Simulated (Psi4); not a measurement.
**UPBE0/aug-cc-pVTZ (sweep point 9) run of [H2]+ (SMILES [H][H+])**

Aim: the vertical electron affinity of [H2]+ at UPBE0/aug-cc-pVTZ (sweep point 9), from 2 runs. 

The calculation is run with Psi4 1.11.

**Experimental background.**

Rovibrational levels of free $\mathrm{H_2^+}$ near dissociation

Q: What was measured, and how?
A: Level positions of the gas-phase cation were measured by pulsed-field-ionization zero-kinetic-energy photoelectron spectroscopy of $\mathrm{H_2}$ in a supersonic beam [1, 2]. Three-photon excitation through intermediate states stretched the molecule stepwise and selected its para or ortho form [2].

Q: How are some of the levels near threshold spaced?
A: In the ground state $X^+\,{}^2\Sigma_g^+$, labelled $(v,N)$, para $(18,2)$ lies $4.349 \pm 0.027\ \mathrm{cm^{-1}}$ above $(17,6)$ [1]. Ortho $(18,1)$ and $(16,9)$ lie $14.56 \pm 0.04$ and $6.39 \pm 0.06\ \mathrm{cm^{-1}}$ below $(18,3)$ [1]. Uncertainties are one standard deviation [1].

Q: Were quasi-bound levels seen?
A: Yes. $(18,4)$ lies $20.41 \pm 0.04\ \mathrm{cm^{-1}}$ above $(17,6)$, and $(17,7)$ lies $17.11 \pm 0.06\ \mathrm{cm^{-1}}$ above $(18,3)$ [1].

Q: How strongly are the bound levels held?
A: Relative to $\mathrm{H^+ + H}(1s)$, the rotationless levels $v=15$, 16, 17 and 18 are bound by $848.74 \pm 0.03$, $431.880 \pm 0.027$, $155.59 \pm 0.03$ and $24.03 \pm 0.11\ \mathrm{cm^{-1}}$ [2]. Much deeper, $(2,1)$ is bound by $17072.15 \pm 0.05\ \mathrm{cm^{-1}}$ [2]. The excited state $A^+\,{}^2\Sigma_u^+$ is only just bound, by $3.42 \pm 0.03\ \mathrm{cm^{-1}}$ in $(0,0)$ and $2.49 \pm 0.04\ \mathrm{cm^{-1}}$ in $(0,1)$ [2].

Q: What should a calculation be compared with?
A: The intervals are the cleaner test, because the near-threshold binding energies rest on a calculated binding energy for the reference level. The rotationless spacings from $v=15$ to 18 are $416.86$, $276.29$ and $131.56\ \mathrm{cm^{-1}}$, from differences of the values in [2]. They call for computed rovibrational levels, not a well depth or harmonic frequency, and at this precision adiabatic and nonadiabatic corrections matter.

Sources

[1] "Observation and calculation of the quasi-bound rovibrational levels of the electronic ground state of H$_2^+$" (2017, arXiv:1701.03603)
[2] "Structure and dynamics of H$_2^+$ near the dissociation threshold: a combined experimental and computational investigation" (2016, arXiv:1606.05322)

The runs below aren't set against these values.

### 1 Starting point

The species is [H2]+ (2 atoms), meant as a doublet with charge +1. As SMILES, `[H][H+]`. The coordinates come from a GFN2-xTB relaxation.

### 2 A single-point energy at UPBE0/aug-cc-pVTZ (sweep point 9)

Contents of job.in:

```
memory 1600 MB

molecule {
  1 2
  H      0.00000000     0.00000000     0.00000000
  H      0.00000000     0.00000000     1.94057865
  units bohr
  symmetry c1
}

set basis aug-cc-pVTZ
set reference uks
set puream true
set scf_type pk
set dft_radial_points 99
set dft_spherical_points 590
set maxiter 150

E = energy("pbe0")
print_variables()
```

Started as:

```sh
$ psi4 job.in job.out -n 1
```

job.out:

```text
[...]
  Running in c1 symmetry.
[...]
  Nuclear repulsion =    0.515310214301286
[...]
  Multiplicity = 2
[...]
  Nalpha       = 1
  Nbeta        = 0
[...]
    Number of basis functions: 46
[...]
   @UKS iter   1:    -0.59148752250266    3.45676e-01   2.67446e-03 DIIS/ADIIS
[...]
   @UKS iter   4:    -0.60812984869313   -1.25616e-08   1.79203e-07 DIIS
[...]
   @S^2 Observed:                7.500000000E-01
[...]
    Orbital Energies [Eh]
    ---------------------
    Alpha Occupied:
       1A     -0.944638
    Alpha Virtual:
       2A     -0.406742     3A     -0.181102     4A     -0.181102
       5A     -0.165573     6A     -0.092277     7A     -0.008529
       8A      0.007048     9A      0.007048    10A      0.058835
      11A      0.074173    12A      0.269092    13A      0.308782
      14A      0.308782    15A      0.340237    16A      0.340237
      17A      0.435092    18A      0.468979    19A      0.468979
      20A      0.593438    21A      0.593438    22A      0.602702
      23A      0.602702    24A      0.646560    25A      0.903996
[...]
  @UKS Final Energy:    -0.60812984869313
   => Energetics <=
    Nuclear Repulsion Energy =              0.5153102143012859
    One-Electron Energy =                  -1.1168515242848680
    Two-Electron Energy =                   0.2517989689142414
    DFT Exchange-Correlation Energy =      -0.2583875076237882
    Empirical Dispersion Energy =           0.0000000000000000
    VV10 Nonlocal Energy =                  0.0000000000000000
    Total Energy =                         -0.6081298486931290
[...]
 Multipole Moments:
 ------------------------------------------------------------------------------------
     Multipole            Electronic (a.u.)      Nuclear  (a.u.)        Total (a.u.)
 ------------------------------------------------------------------------------------
 L = 1.  Multiply by 2.5417464519 to convert [e a0] to [Debye]
 Dipole X            :         -0.0000000            0.0000000           -0.0000000
 Dipole Y            :         -0.0000000            0.0000000           -0.0000000
 Dipole Z            :          0.0000000            0.0000000            0.0000000
 Magnitude           :                                                    0.0000000
[...]
```

It took 2.7 s on 1 thread of Intel Xeon Platinum 8488C (Sapphire Rapids), shared host; peak memory 0.36 GiB.

### 3 Singlet neutral H2, same level

Contents of input.inp:

```
memory 1600 MB

molecule {
  0 1
  H      0.00000000     0.00000000     0.00000000
  H      0.00000000     0.00000000     1.94057865
  units bohr
  symmetry c1
}

set globals {
  reference rks
  puream true
  scf_type pk
  dft_radial_points 99
  dft_spherical_points 590
}

e_tot = energy("pbe0/aug-cc-pVTZ")
```

Started as:

```sh
$ psi4 input.inp input.out -n 1
```

input.out:

```text
[...]
  Running in c1 symmetry.
[...]
  Nuclear repulsion =    0.515310214301286
[...]
  Multiplicity = 1
[...]
  Nalpha       = 1
  Nbeta        = 1
[...]
    Number of basis functions: 46
[...]
   @RKS iter   1:    -1.13591654807590   -1.98753e-01   9.72227e-04 DIIS/ADIIS
[...]
   @RKS iter   4:    -1.13745975328104   -1.34388e-08   4.27114e-08 DIIS
[...]
    Orbital Energies [Eh]
    ---------------------
    Doubly Occupied:
       1A     -0.391290
    Virtual:
       2A     -0.005725     3A      0.029089     4A      0.081483
       5A      0.119495     6A      0.119495     7A      0.224899
       8A      0.238299     9A      0.238299    10A      0.306421
      11A      0.352909    12A      0.565849    13A      0.648610
      14A      0.648610    15A      0.740849    16A      0.740849
      17A      0.759635    18A      0.774125    19A      0.774125
      20A      0.904226    21A      0.904226    22A      0.924572
      23A      0.924572    24A      0.941009    25A      1.290775
[...]
  @RKS Final Energy:    -1.13745975328104
   => Energetics <=
    Nuclear Repulsion Energy =              0.5153102143012859
    One-Electron Energy =                  -2.1863803074070480
    Two-Electron Energy =                   1.0054700126248173
    DFT Exchange-Correlation Energy =      -0.4718596728000917
    Empirical Dispersion Energy =           0.0000000000000000
    VV10 Nonlocal Energy =                  0.0000000000000000
    Total Energy =                         -1.1374597532810364
[...]
 Multipole Moments:
 ------------------------------------------------------------------------------------
     Multipole            Electronic (a.u.)      Nuclear  (a.u.)        Total (a.u.)
 ------------------------------------------------------------------------------------
 L = 1.  Multiply by 2.5417464519 to convert [e a0] to [Debye]
 Dipole X            :         -0.0000000            0.0000000           -0.0000000
 Dipole Y            :          0.0000000            0.0000000            0.0000000
 Dipole Z            :          0.0000000            0.0000000            0.0000000
 Magnitude           :                                                    0.0000000
[...]
```

Run time: 2.3 s. Hardware: 1 thread of Intel Xeon Platinum 8488C (Sapphire Rapids), shared host; peak memory 0.36 GiB.

### 4 Outcome

Level: UPBE0/aug-cc-pVTZ (sweep point 9).

| quantity | value |
| --- | --- |
| doublet [H2]+: total energy | -0.60813 Eh |
| doublet [H2]+: HOMO energy (highest over α and β) | -25.70 eV |
| doublet [H2]+: ⟨S²⟩ | 0.750 |
| singlet neutral H2: total energy | -1.13746 Eh |
| singlet neutral H2: dipole moment | 0.00 D |
| singlet neutral H2: HOMO energy | -10.65 eV |
| singlet neutral H2: LUMO energy | -0.16 eV |
| singlet neutral H2: HOMO–LUMO gap | 10.49 eV |
| vertical electron affinity (to the singlet neutral) | 14.404 eV |

At fixed nuclei the extra electron is bound by 14.40 eV (332 kcal/mol).
